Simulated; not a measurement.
# Ge₂H₆S: one molecule under many settings

Aim: run Ge₂H₆S under a spread of inputs, and see what each costs and gives.

Computed with an electronic-structure code, Gaussian basis. Level: the settings change from run to run.

## Step 1: The relaxed structure

The geometry comes from an earlier relaxation with PBE0-D4 in a triple-zeta def2 set; it is a stationary point, not always the lowest conformer.

9 atoms, charge 0, spin multiplicity 1.

Atoms are counted from 1 here; the program's logs count them from 0.

Bond lengths: Ge1–S2 2.221 Å, Ge1–H4 1.538 Å, Ge1–H5 1.533 Å, Ge1–H6 1.538 Å, S2–Ge3 2.221 Å, Ge3–H7 1.538 Å, Ge3–H8 1.533 Å, Ge3–H9 1.538 Å. Angles: S2–Ge1–H4 109.9°, S2–Ge1–H5 106.0°, S2–Ge1–H6 109.9°, H4–Ge1–H5 110.8°, H4–Ge1–H6 109.5°, H5–Ge1–H6 110.8°, Ge1–S2–Ge3 98.4°, S2–Ge3–H7 109.9°, S2–Ge3–H8 106.0°, S2–Ge3–H9 109.9°, H7–Ge3–H8 110.8°, H7–Ge3–H9 109.5°, H8–Ge3–H9 110.8°.

Geometry (Å):

```
Ge   -0.8322    0.7558   -1.2430
S     1.2553    0.6691   -0.4883
Ge    0.9273   -0.7252    1.2098
H    -1.2958   -0.6493   -1.6619
H    -0.8061    1.7018   -2.4490
H    -1.7635    1.2970   -0.1455
H     0.3749   -2.0625    0.6892
H     2.2990   -0.9218    1.8655
H    -0.0703   -0.1113    2.2061
```

## Step 2: RPA/cc-pVDZ

Set apart from the defaults: atoms shaken by 0.03 Å.

Input file in.yaml:

```yaml
crystal:
  periodic: [false, false, false]
  atoms:
    - {symbol: Ge, position_ang: [-0.909128, 0.774024, -1.172992]}
    - {symbol: S, position_ang: [1.228146, 0.643730, -0.477994]}
    - {symbol: Ge, position_ang: [0.976303, -0.708302, 1.184077]}
    - {symbol: H, position_ang: [-1.286873, -0.643539, -1.651517]}
    - {symbol: H, position_ang: [-0.776373, 1.721054, -2.385867]}
    - {symbol: H, position_ang: [-1.772680, 1.301121, -0.131236]}
    - {symbol: H, position_ang: [0.388792, -2.076056, 0.695521]}
    - {symbol: H, position_ang: [2.292534, -0.901500, 1.894057]}
    - {symbol: H, position_ang: [-0.103520, -0.124312, 2.231405]}
basis:
  gaussian: {orbitals: cc-pVDZ}
hamiltonian: {xc: {name: PBE}}
correlation: {method: rpa}
```

Run with:

```bash
dft run in.yaml --threads 4 --pin off --events-out ev --progress --plain --max-ram 10444MiB
```

Log:

```text
Functional definition: PBE
  name "PBE"
  cite "Perdew, Burke & Ernzerhof, Phys. Rev. Lett. 77, 3865 (1996) doi:10.1103/PhysRevLett.77.3865"
  parent pbe
  parameter kappa = 0.804
  parameter beta = 0.06672455060314922
  exchange = pbe_x(kappa = kappa, mu = beta*pi^2/3)
  correlation = pbe_c(beta = beta)
1102 factors; integrals over basis functions are off by at most 9.4e-4 eV
mean field evaluation 1: about -123944.9703 eV, gradient 2.0e1 eV
mean field evaluation 2: about -123944.9688 eV, gradient 2.0e1 eV
mean field evaluation 4: about -123945.9777 eV, gradient 7.3e0 eV
mean field evaluation 8: about -123946.1698 eV, gradient 3.5e-2 eV
mean field evaluation 16: about -123946.1698 eV, gradient 5.1e-6 eV
mean field -123946.16980278 eV, -4554.9377265208 hartree, gradient 5.1e-6 eV, S^2 0.000000; 0 other end points of the search recorded, 0 dependent functions left out
23 core orbitals not correlated: weight in the atoms' cores, before any rotation towards them, 1.000 or more for the frozen orbitals, at most 0.000 for the correlated occupied ones
reference -123857.11278816 eV, -4551.6649415987 hartree; 20, 20 occupied and 59, 59 virtual orbitals, 1102 factors
Total energy: -123876.19330753 eV, -4552.3661377522 hartree
```

Run time: 2 s. Hardware: 4 threads of Arm Neoverse V1, shared host.

## Step 3: B2PLYP/def2-SVP

Set apart from the defaults: atoms shaken by 0.03 Å, relativity set to none.

Input file in.yaml:

```yaml
crystal:
  periodic: [false, false, false]
  atoms:
    - {symbol: Ge, position_ang: [-0.822712, 0.657316, -1.241770]}
    - {symbol: S, position_ang: [1.179182, 0.718862, -0.471396]}
    - {symbol: Ge, position_ang: [0.927864, -0.760908, 1.236767]}
    - {symbol: H, position_ang: [-1.261805, -0.683946, -1.662198]}
    - {symbol: H, position_ang: [-0.817840, 1.728464, -2.464785]}
    - {symbol: H, position_ang: [-1.765919, 1.312502, -0.170418]}
    - {symbol: H, position_ang: [0.369191, -2.077691, 0.689356]}
    - {symbol: H, position_ang: [2.276216, -0.923319, 1.848302]}
    - {symbol: H, position_ang: [-0.074579, -0.117717, 2.160850]}
basis:
  gaussian: {orbitals: def2-SVP}
hamiltonian: {xc: {name: B2PLYP}, pseudopotentials: {relativity: none}}
output: {forces: true}
```

Launched as before.

Log, cut to the lines that bear on the results:

```text
Functional definition: B2PLYP
  name "B2PLYP"
  cite "Grimme, J. Chem. Phys. 124, 034108 (2006) doi:10.1063/1.2148954"
  cite "Becke, Phys. Rev. A 38, 3098 (1988) doi:10.1103/PhysRevA.38.3098"
  cite "Lee, Yang & Parr, Phys. Rev. B 37, 785 (1988) doi:10.1103/PhysRevB.37.785"
[...]
1099 factors; integrals over basis functions are off by at most 1.2e-3 eV
[...]
mean field -123922.42964284 eV, -4554.0652917346 hartree, gradient 2.8e-6 eV, S^2 0.000000; 0 other end points of the search recorded, 0 dependent functions left out
23 core orbitals not correlated: weight in the atoms' cores, before any rotation towards them, 1.000 or more for the frozen orbitals, at most 0.000 for the correlated occupied ones
reference -123922.42982245 eV, -4554.0652983353 hartree; 20, 20 occupied and 69, 69 virtual orbitals, 1099 factors
second order -20.04773293 eV of doubles, -0.00000000 eV of singles
[...]
Total energy: -123927.84271035 eV, -4554.2642182964 hartree
Atom 0 at    -0.822712     0.657316    -1.241770 Å, force    -1.169800     2.713183    -0.695262 eV/Å
Atom 1 at     1.179182     0.718862    -0.471396 Å, force     1.478780    -0.391184     0.639549 eV/Å
Atom 2 at     0.927864    -0.760908     1.236767 Å, force    -0.421828     0.369481    -0.929739 eV/Å
Atom 3 at    -1.261805    -0.683946    -1.662198 Å, force    -0.396996    -1.081525    -0.330277 eV/Å
Atom 4 at    -0.817840     1.728464    -2.464785 Å, force    -0.015765    -1.016661     0.827618 eV/Å
Atom 5 at    -1.765919     1.312502    -0.170418 Å, force     0.116467    -0.461001    -0.334356 eV/Å
Atom 6 at     0.369191    -2.077691     0.689356 Å, force     0.029747    -0.076557     0.019905 eV/Å
Atom 7 at     2.276216    -0.923319     1.848302 Å, force     0.661164    -0.111616     0.342480 eV/Å
Atom 8 at    -0.074579    -0.117717     2.160850 Å, force    -0.281769     0.055880     0.460082 eV/Å
Dipole moment:    -0.128060    -0.280466     0.188091 e Å
```

Run time: 4.9 s. Hardware: 4 threads of Arm Neoverse V1, shared host.

Largest force 3.035 eV/Å, dipole 1.73 D.

## Step 4: B97/def2-mTZVP

Options: charge +1, multiplicity 2.

Input file in.yaml:

```yaml
crystal:
  periodic: [false, false, false]
  atoms:
    - {symbol: Ge, position_ang: [-0.832203, 0.755761, -1.242996]}
    - {symbol: S, position_ang: [1.255318, 0.669085, -0.488252]}
    - {symbol: Ge, position_ang: [0.927317, -0.725156, 1.209806]}
    - {symbol: H, position_ang: [-1.295809, -0.649276, -1.661945]}
    - {symbol: H, position_ang: [-0.806060, 1.701838, -2.449022]}
    - {symbol: H, position_ang: [-1.763520, 1.296972, -0.145534]}
    - {symbol: H, position_ang: [0.374867, -2.062503, 0.689244]}
    - {symbol: H, position_ang: [2.299049, -0.921807, 1.865493]}
    - {symbol: H, position_ang: [-0.070261, -0.111314, 2.206106]}
basis:
  gaussian: {orbitals: def2-mTZVP}
total_charge: 1
magnetization: {spin_polarized: true, initial_magnetization: 1}
hamiltonian: {xc: {name: B97}}
output: {forces: true}
```

Same command.

Log, cut to the lines that bear on the results:

```text
Functional definition: B97
  name "B97"
  cite "Becke, J. Chem. Phys. 107, 8554 (1997) doi:10.1063/1.475007"
[...]
      + integral(e_c_pw_opposite_spin*poly(b97_u_opposite, cos0, cos1, cos2))
1090 factors; integrals over basis functions are off by at most 5.7e-4 eV
[...]
mean field -123954.42135865 eV, -4555.2409656059 hartree, gradient 8.5e-5 eV, S^2 0.754273; 2 other end points of the search recorded, 0 dependent functions left out
[...]
reference -123954.42138574 eV, -4555.2409666015 hartree; 43, 42 occupied and 69, 70 virtual orbitals, 1090 factors
Total energy: -123954.42138574 eV, -4555.2409666015 hartree
Atom 0 at    -0.832203     0.755761    -1.242996 Å, force    -1.796847     0.511665    -1.210676 eV/Å
Atom 1 at     1.255318     0.669085    -0.488252 Å, force     0.813817     0.442387    -0.316693 eV/Å
Atom 2 at     0.927317    -0.725156     1.209806 Å, force     0.349449    -1.301712     1.771906 eV/Å
Atom 3 at    -1.295809    -0.649276    -1.661945 Å, force     0.296367    -0.133417     0.163609 eV/Å
Atom 4 at    -0.806060     1.701838    -2.449022 Å, force     0.200261    -0.035762     0.107342 eV/Å
Atom 5 at    -1.763520     1.296972    -0.145534 Å, force     0.274337    -0.042037     0.236118 eV/Å
Atom 6 at     0.374867    -2.062503     0.689244 Å, force    -0.054138     0.162609    -0.320370 eV/Å
Atom 7 at     2.299049    -0.921807     1.865493 Å, force    -0.008171     0.140752    -0.181730 eV/Å
Atom 8 at    -0.070261    -0.111314     2.206106 Å, force    -0.075075     0.255515    -0.249505 eV/Å
Dipole moment:    -0.009828    -0.004817     0.004147 e Å
```

It took 8 s on 4 threads of Arm Neoverse V1, shared host; peak memory 0.49 GiB.

Largest force 2.226 eV/Å, ⟨S²⟩ 0.754.

## Step 5: B3LYP/def2-TZVPP

Set apart from the defaults: the search for lower states set to light.

Changes to in.yaml since step 4:

```diff
@@ -13,6 +13,5 @@
 basis:
-  gaussian: {orbitals: def2-mTZVP}
-total_charge: 1
-magnetization: {spin_polarized: true, initial_magnetization: 1}
-hamiltonian: {xc: {name: B97}}
+  gaussian: {orbitals: def2-TZVPP}
+hamiltonian: {xc: {name: B3LYP}}
+scf: {lower_state_search: light}
 output: {forces: true}
```

Launched as before.

Log, cut to the lines that bear on the results:

```text
Functional definition: B3LYP
  name "B3LYP"
  cite "Stephens, Devlin, Chabalowski & Frisch, J. Phys. Chem. 98, 11623 (1994) doi:10.1021/j100096a001"
  cite "Becke, Phys. Rev. A 38, 3098 (1988) doi:10.1103/PhysRevA.38.3098"
  cite "Lee, Yang & Parr, Phys. Rev. B 37, 785 (1988) doi:10.1103/PhysRevB.37.785"
  cite "Vosko, Wilk & Nusair, Can. J. Phys. 58, 1200 (1980) doi:10.1139/p80-159"
[...]
1428 factors; their error is unknown
[...]
mean field -123974.09749446 eV, -4555.9640502602 hartree, gradient 4.4e-5 eV, S^2 0.000000; 0 other end points of the search recorded, 0 dependent functions left out
[...]
reference -123974.09777839 eV, -4555.9640606941 hartree; 43, 43 occupied and 179, 179 virtual orbitals, 1428 factors
Total energy: -123974.09777839 eV, -4555.9640606941 hartree
Atom 0 at    -0.832203     0.755761    -1.242996 Å, force    -0.233264     0.049286    -0.135269 eV/Å
Atom 1 at     1.255318     0.669085    -0.488252 Å, force     0.273486     0.147805    -0.106975 eV/Å
Atom 2 at     0.927317    -0.725156     1.209806 Å, force     0.020571    -0.164421     0.218383 eV/Å
Atom 3 at    -1.295809    -0.649276    -1.661945 Å, force    -0.022244    -0.002912    -0.012801 eV/Å
Atom 4 at    -0.806060     1.701838    -2.449022 Å, force    -0.014511     0.006273    -0.012470 eV/Å
Atom 5 at    -1.763520     1.296972    -0.145534 Å, force    -0.024355     0.006181    -0.005611 eV/Å
Atom 6 at     0.374867    -2.062503     0.689244 Å, force    -0.001525    -0.020289     0.015910 eV/Å
Atom 7 at     2.299049    -0.921807     1.865493 Å, force     0.005826    -0.010826     0.015963 eV/Å
Atom 8 at    -0.070261    -0.111314     2.206106 Å, force    -0.003983    -0.011097     0.022870 eV/Å
Dipole moment:    -0.203743    -0.110352     0.079526 e Å
```

Run time: 4.4 s. Hardware: 4 threads of Arm Neoverse V1, shared host; peak memory 0.72 GiB.

Largest force 0.329 eV/Å, dipole 1.18 D.

## Step 6: revPBE0/cc-pVTZ

Set apart from the defaults: the search for lower states set to off.

Changes to in.yaml since step 5:

```diff
@@ -13,5 +13,4 @@
 basis:
-  gaussian: {orbitals: def2-TZVPP}
-hamiltonian: {xc: {name: B3LYP}}
-scf: {lower_state_search: light}
-output: {forces: true}
+  gaussian: {orbitals: cc-pVTZ}
+hamiltonian: {xc: {name: revPBE0}}
+scf: {lower_state_search: off}
```

Same command.

Log, cut to the lines that bear on the results:

```text
Functional definition: revPBE0
  name "revPBE0"
  cite "Zhang & Yang, Phys. Rev. Lett. 80, 890 (1998) doi:10.1103/PhysRevLett.80.890"
  cite "Adamo & Barone, J. Chem. Phys. 110, 6158 (1999) doi:10.1063/1.478522"
  cite "Perdew, Burke & Ernzerhof, Phys. Rev. Lett. 77, 3865 (1996) doi:10.1103/PhysRevLett.77.3865"
[...]
1472 factors; their error is unknown
[...]
mean field -123963.59067488 eV, -4555.5779317624 hartree, gradient 4.6e-7 eV, S^2 0.000000; 0 other end points of the search recorded, 0 dependent functions left out
reference -123963.59071639 eV, -4555.5779332877 hartree; 43, 43 occupied and 161, 161 virtual orbitals, 1472 factors
Total energy: -123963.59071639 eV, -4555.5779332877 hartree
Checks for a lower state left out: stability, starts, cluster_reference, orbital_swaps, neighbouring_geometries, increment
```

Wall time 2.1 s (4 threads of Arm Neoverse V1, shared host); peak memory 0.55 GiB.

[end of part 1 of 2]
